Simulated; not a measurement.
# GeH (doublet): the correlation ladder at distance Ge1–H2 = 2.918 Å, cc-pVQZ, part 2 of 2

Gaussian basis; cc-pVQZ, core rule «outside noble gas», up to 14 orbitals frozen. The steps go on from the part before.

**10. CASSCF and MRCISD+Q, 5 electrons in 5 orbitals**

The input, in.yaml:

```yaml
crystal:
  periodic: [false, false, false]
  atoms:
    - {symbol: Ge, position_ang: [0.000000, 0.000000, 0.000000]}
    - {symbol: H, position_ang: [0.000000, 0.000000, 2.918000]}
basis:
  gaussian: {orbitals: cc-pVQZ}
magnetization: {spin_polarized: false, initial_magnetization: 1}
correlation: {method: fic_mrcisd_q, electrons: outside_noble_gas, active_space: {window: {electrons: 5, orbitals: 5}, shells: [{species: Ge, l: s, shell: 4}, {species: Ge, l: p, shell: 4}, {species: H, l: s, shell: 1}]}}
```

Started as:

```bash
$ dft run in.yaml --threads 2 --pin off --events-out ev --progress --plain --max-ram 24576MiB --backend cuda --devices 0, --max-vram 18GiB
```

What it wrote, cut to the lines that bear on the results:

```text
Functional definition: HF
  name "HF"
  cite "Fock, Z. Phys. 61, 126 (1930) doi:10.1007/BF01340294"
  parent pbe
[...]
1015 factors; integrals over basis functions are off by at most 2.2e-7 eV
[...]
mean field -56485.85981866 eV, -2075.8170608447 hartree, gradient 2.1e-6 eV, S^2 0.750000; 7 other end points of the search recorded, 0 dependent functions left out
reference -56485.85981866 eV, -2075.8170608447 hartree; 17, 16 occupied and 81, 82 virtual orbitals, 1015 factors
state -56487.78621987 eV, -2075.8878547837 hartree
contracted CI cycle   1: correlation 0.00000000 eV, 0.0000000000 hartree, residual 9.09e0 eV
contracted CI cycle   2: correlation -1.61315267 eV, -0.0592822674 hartree, residual 1.97e0 eV
contracted CI cycle   3: correlation -1.68255066 eV, -0.0618325962 hartree, residual 4.84e-1 eV
contracted CI cycle   4: correlation -1.68611469 eV, -0.0619635719 hartree, residual 1.39e-1 eV
contracted CI cycle   5: correlation -1.68638556 eV, -0.0619735264 hartree, residual 4.05e-2 eV
contracted CI cycle   6: correlation -1.68640744 eV, -0.0619743304 hartree, residual 1.19e-2 eV
contracted CI cycle   7: correlation -1.68640927 eV, -0.0619743975 hartree, residual 3.61e-3 eV
contracted CI cycle   8: correlation -1.68640943 eV, -0.0619744033 hartree, residual 9.61e-4 eV
state -56487.78621987 eV, -2075.8878547837 hartree; corrected -56489.55637525 eV, -2075.9529067941 hartree
Total energy: -56489.55637525 eV, -2075.9529067941 hartree
Checks for a lower state left out: starts, orbital_swaps
```

Wall time 3 s (1 × H100 (card shared with other runs) with 2 threads of AMD EPYC 7R13, shared host); peak host memory 0.79 GiB.

From the report: 24 determinants; active occupations 1.96, 1.62, 1.00, 0.38, 0.04.

**11. CASSCF and NEVPT4(SD), 5 electrons in 5 orbitals**

The input, in.yaml:

```yaml
crystal:
  periodic: [false, false, false]
  atoms:
    - {symbol: Ge, position_ang: [0.000000, 0.000000, 0.000000]}
    - {symbol: H, position_ang: [0.000000, 0.000000, 2.918000]}
basis:
  gaussian: {orbitals: cc-pVQZ}
magnetization: {spin_polarized: false, initial_magnetization: 1}
correlation: {method: fic_nevpt4_sd, electrons: outside_noble_gas, active_space: {window: {electrons: 5, orbitals: 5}, shells: [{species: Ge, l: s, shell: 4}, {species: Ge, l: p, shell: 4}, {species: H, l: s, shell: 1}]}}
```

The command is unchanged.

What it wrote:

```text
Functional definition: HF
  name "HF"
  cite "Fock, Z. Phys. 61, 126 (1930) doi:10.1007/BF01340294"
  parent pbe
  exchange = exact_x
  correlation = 0
1015 factors; integrals over basis functions are off by at most 2.2e-7 eV
mean field evaluation 1: about -56484.6070 eV, gradient 1.1e1 eV
mean field evaluation 2: about -56484.6077 eV, gradient 1.1e1 eV
mean field evaluation 4: about -56485.8504 eV, gradient 1.5e0 eV
mean field evaluation 8: about -56485.8598 eV, gradient 8.3e-2 eV
mean field evaluation 16: about -56485.8604 eV, gradient 4.9e-1 eV
mean field evaluation 32: about -56482.9586 eV, gradient 1.1e1 eV
mean field -56485.85981866 eV, -2075.8170608447 hartree, gradient 2.1e-6 eV, S^2 0.750000; 7 other end points of the search recorded, 0 dependent functions left out
reference -56485.85981866 eV, -2075.8170608447 hartree; 17, 16 occupied and 81, 82 virtual orbitals, 1015 factors
state -56487.78621987 eV, -2075.8878547837 hartree
state -56487.78621987 eV, -2075.8878547837 hartree; corrected -56489.50447088 eV, -2075.9509993435 hartree
Total energy: -56489.50447088 eV, -2075.9509993435 hartree
Checks for a lower state left out: starts, orbital_swaps
```

Wall time 3.5 s (1 × H100 (card shared with other runs) with 2 threads of AMD EPYC 7R13, shared host); peak host memory 0.79 GiB.

From the report: 24 determinants; active occupations 1.96, 1.62, 1.00, 0.38, 0.04.

**12. CASSCF and NEVPT2, 5 electrons in 5 orbitals**

The input, in.yaml:

```yaml
crystal:
  periodic: [false, false, false]
  atoms:
    - {symbol: Ge, position_ang: [0.000000, 0.000000, 0.000000]}
    - {symbol: H, position_ang: [0.000000, 0.000000, 2.918000]}
basis:
  gaussian: {orbitals: cc-pVQZ}
magnetization: {spin_polarized: false, initial_magnetization: 1}
correlation: {method: sc_nevpt2, electrons: outside_noble_gas, active_space: {window: {electrons: 5, orbitals: 5}, shells: [{species: Ge, l: s, shell: 4}, {species: Ge, l: p, shell: 4}, {species: H, l: s, shell: 1}]}}
```

Started as:

```bash
$ dft run in.yaml --threads 1 --pin off --events-out ev --progress --plain --max-ram 4096MiB --backend cpu
```

What it wrote:

```text
Functional definition: HF
  name "HF"
  cite "Fock, Z. Phys. 61, 126 (1930) doi:10.1007/BF01340294"
  parent pbe
  exchange = exact_x
  correlation = 0
1015 factors; integrals over basis functions are off by at most 2.2e-7 eV
mean field evaluation 1: about -56484.6070 eV, gradient 1.1e1 eV
mean field evaluation 2: about -56484.6077 eV, gradient 1.1e1 eV
mean field evaluation 4: about -56485.8502 eV, gradient 1.5e0 eV
mean field evaluation 8: about -56485.8598 eV, gradient 8.3e-2 eV
mean field evaluation 16: about -56485.8604 eV, gradient 4.9e-1 eV
mean field evaluation 32: about -56482.9586 eV, gradient 1.1e1 eV
mean field -56485.85981866 eV, -2075.8170608447 hartree, gradient 2.1e-6 eV, S^2 0.750000; 7 other end points of the search recorded, 0 dependent functions left out
reference -56485.85981866 eV, -2075.8170608447 hartree; 17, 16 occupied and 81, 82 virtual orbitals, 1015 factors
state -56487.78621987 eV, -2075.8878547837 hartree
state -56487.78621987 eV, -2075.8878547837 hartree; corrected -56489.15589028 eV, -2075.9381892426 hartree
Total energy: -56489.15589028 eV, -2075.9381892426 hartree
Checks for a lower state left out: starts, orbital_swaps
```

Run time: 7 s. Hardware: 1 thread of AMD EPYC 7R13, shared host.

From the report: 24 determinants; active occupations 1.96, 1.62, 1.00, 0.38, 0.04.

**13. Full CI**

The input, in.yaml:

```yaml
crystal:
  periodic: [false, false, false]
  atoms:
    - {symbol: Ge, position_ang: [0.000000, 0.000000, 0.000000]}
    - {symbol: H, position_ang: [0.000000, 0.000000, 2.918000]}
basis:
  gaussian: {orbitals: cc-pVQZ}
magnetization: {spin_polarized: false, initial_magnetization: 1}
correlation: {method: fci, electrons: outside_noble_gas}
```

Started as:

```bash
$ dft run in.yaml --threads 2 --pin off --events-out ev --progress --plain --max-ram 24576MiB --backend cuda --devices 0, --max-vram 18GiB
```

What it wrote:

```text
Functional definition: HF
  name "HF"
  cite "Fock, Z. Phys. 61, 126 (1930) doi:10.1007/BF01340294"
  parent pbe
  exchange = exact_x
  correlation = 0
1015 factors; integrals over basis functions are off by at most 2.2e-7 eV
mean field evaluation 1: about -56484.6070 eV, gradient 1.1e1 eV
mean field evaluation 2: about -56484.6077 eV, gradient 1.1e1 eV
mean field evaluation 4: about -56485.8504 eV, gradient 1.5e0 eV
mean field evaluation 8: about -56485.8598 eV, gradient 8.3e-2 eV
mean field evaluation 16: about -56485.8604 eV, gradient 4.9e-1 eV
mean field evaluation 32: about -56482.9586 eV, gradient 1.1e1 eV
mean field -56485.85981866 eV, -2075.8170608447 hartree, gradient 2.1e-6 eV, S^2 0.750000; 7 other end points of the search recorded, 0 dependent functions left out
mean field evaluation 64: about -56485.9428 eV, gradient 1.4e0 eV
determinant -56485.85981866 eV, -2075.8170608447 hartree, with singles and doubles -56489.41845785 eV, -2075.9478384230 hartree
determinant -56485.51533059 eV, -2075.8044011417 hartree, with singles and doubles -56488.07678265 eV, -2075.8985327688 hartree
unrestricted determinant -56487.23705592 eV, -2075.8676733805 hartree, S^2 1.6295
14 core orbitals not correlated: weight in the atoms' cores, before any rotation towards them, 1.000 or more for the frozen orbitals, at most 0.000 for the correlated occupied ones
reference -56485.85981866 eV, -2075.8170608447 hartree; 3, 2 occupied and 81, 82 virtual orbitals, 1015 factors
```

It took 15 min on 1 × H100 (card shared with other runs) with 2 threads of AMD EPYC 7R13, shared host.

The run was cut at its time limit; it gives no energy for the table.

**14. How many determinants matter**

Natural occupations of the CASSCF valence state about the gap (report; correlated orbitals 1 to 5): 1.964, 1.622, 1.000, 0.376, 0.038. The count of effectively unpaired electrons, Σ n²(2 − n)², is 1.76; a single determinant of this spin has 1.

**15. All levels against the top one**

The yardstick is RCCSDT(Q), where the cluster series has nearly closed. Rows without a time are mean-field rows or come out of runs for another level: lower rungs of the coupled-cluster runs, CASSCF and MRCISD of the multireference runs, or the Hartree-Fock search.

Differences are taken before rounding.

```csv
method,energy from the lowest ROHF (kJ/mol),from RCCSDT(Q) (kJ/mol),time
ROHF,0.0,+357.0,
UHF,-132.9,+224.1,
RMP2,-240.7,+116.3,
UMP2,-283.5,+73.4,
RCCSD,-333.8,+23.2,
UCCSD,-336.9,+20.1,
RCCSD(T),-353.7,+3.3,20 s
UCCSD(T),-347.6,+9.4,53 s
BCCD(T),-349.8,+7.2,10 s (GPU)
RCCSDT,-355.9,+1.1,
UCCSDT,-356.2,+0.8,
RCCSDT(Q),-357.0,0,7.5 s (GPU)
UCCSDT(Q),-357.2,-0.2,13 s (GPU)
CASSCF pair,-150.4,+206.6,
NEVPT2 pair,-312.8,+44.2,9.5 s (GPU)
CASSCF valence,-185.9,+171.1,
NEVPT2 valence,-318.0,+39.0,7 s
NEVPT4(SD) valence,-351.7,+5.3,3.5 s (GPU)
MRCISD valence,-348.6,+8.4,
MRCISD+Q valence,-356.7,+0.3,3 s (GPU)
```

Some runs used a GPU and others CPU threads alone; cost is compared among the GPU runs only.

Among the levels timed on like hardware and quicker than the yardstick, those that no quicker one beats, quickest first: MRCISD+Q valence (3 s, +0.3 kJ/mol).

Not comparable, so not listed: CASSCF and MRCISD+Q, 3 electrons in 3 orbitals (they don't share determinant, frozen orbitals or solution with the rows shown, or repeat one).

**16. Outcome**

The summary covers parts 1 to 2.

```
                         quantity                                                  value
    RCCSDT(Q) from the ROHF energy                                             -3.6999 eV
              RMP2 from RCCSDT(Q)                                          +116.3 kJ/mol
              UMP2 from RCCSDT(Q)                                           +73.4 kJ/mol
             RCCSD from RCCSDT(Q)                                           +23.2 kJ/mol
          RCCSD(T) from RCCSDT(Q)                                            +3.3 kJ/mol
          UCCSD(T) from RCCSDT(Q)                                            +9.4 kJ/mol
         UCCSDT(Q) from RCCSDT(Q)                                            -0.2 kJ/mol
       NEVPT2 pair from RCCSDT(Q)                                           +44.2 kJ/mol
    NEVPT2 valence from RCCSDT(Q)                                           +39.0 kJ/mol
NEVPT4(SD) valence from RCCSDT(Q)                                            +5.3 kJ/mol
levels within 1 kcal/mol (43 meV)  RCCSD(T), RCCSDT, UCCSDT, UCCSDT(Q), MRCISD+Q valence
                    T1 diagnostic                                                  0.090
   effectively unpaired electrons                                                   1.76
```

RCCSD(T) lands +3.3 kJ/mol from the yardstick (0.9 % of the correlation energy). CCSD(T) misses by +3.3 kJ/mol on the restricted determinant and by +9.4 kJ/mol on the unrestricted one; the two need not hold the same state or core. The occupations show static correlation (1.76 effectively unpaired electrons where one determinant has 1). Of the multireference levels listed MRCISD+Q valence comes nearest in total energy (+0.3 kJ/mol), which doesn't show that its space is the better one. These misses are within one basis, not against nature; the frozen cores of restricted and unrestricted runs differ, which can shift their rows.

MRCISD+Q valence reaches 0.3 kJ/mol from the reference in 3 s, where RCCSDT(Q) took 7.5 s.
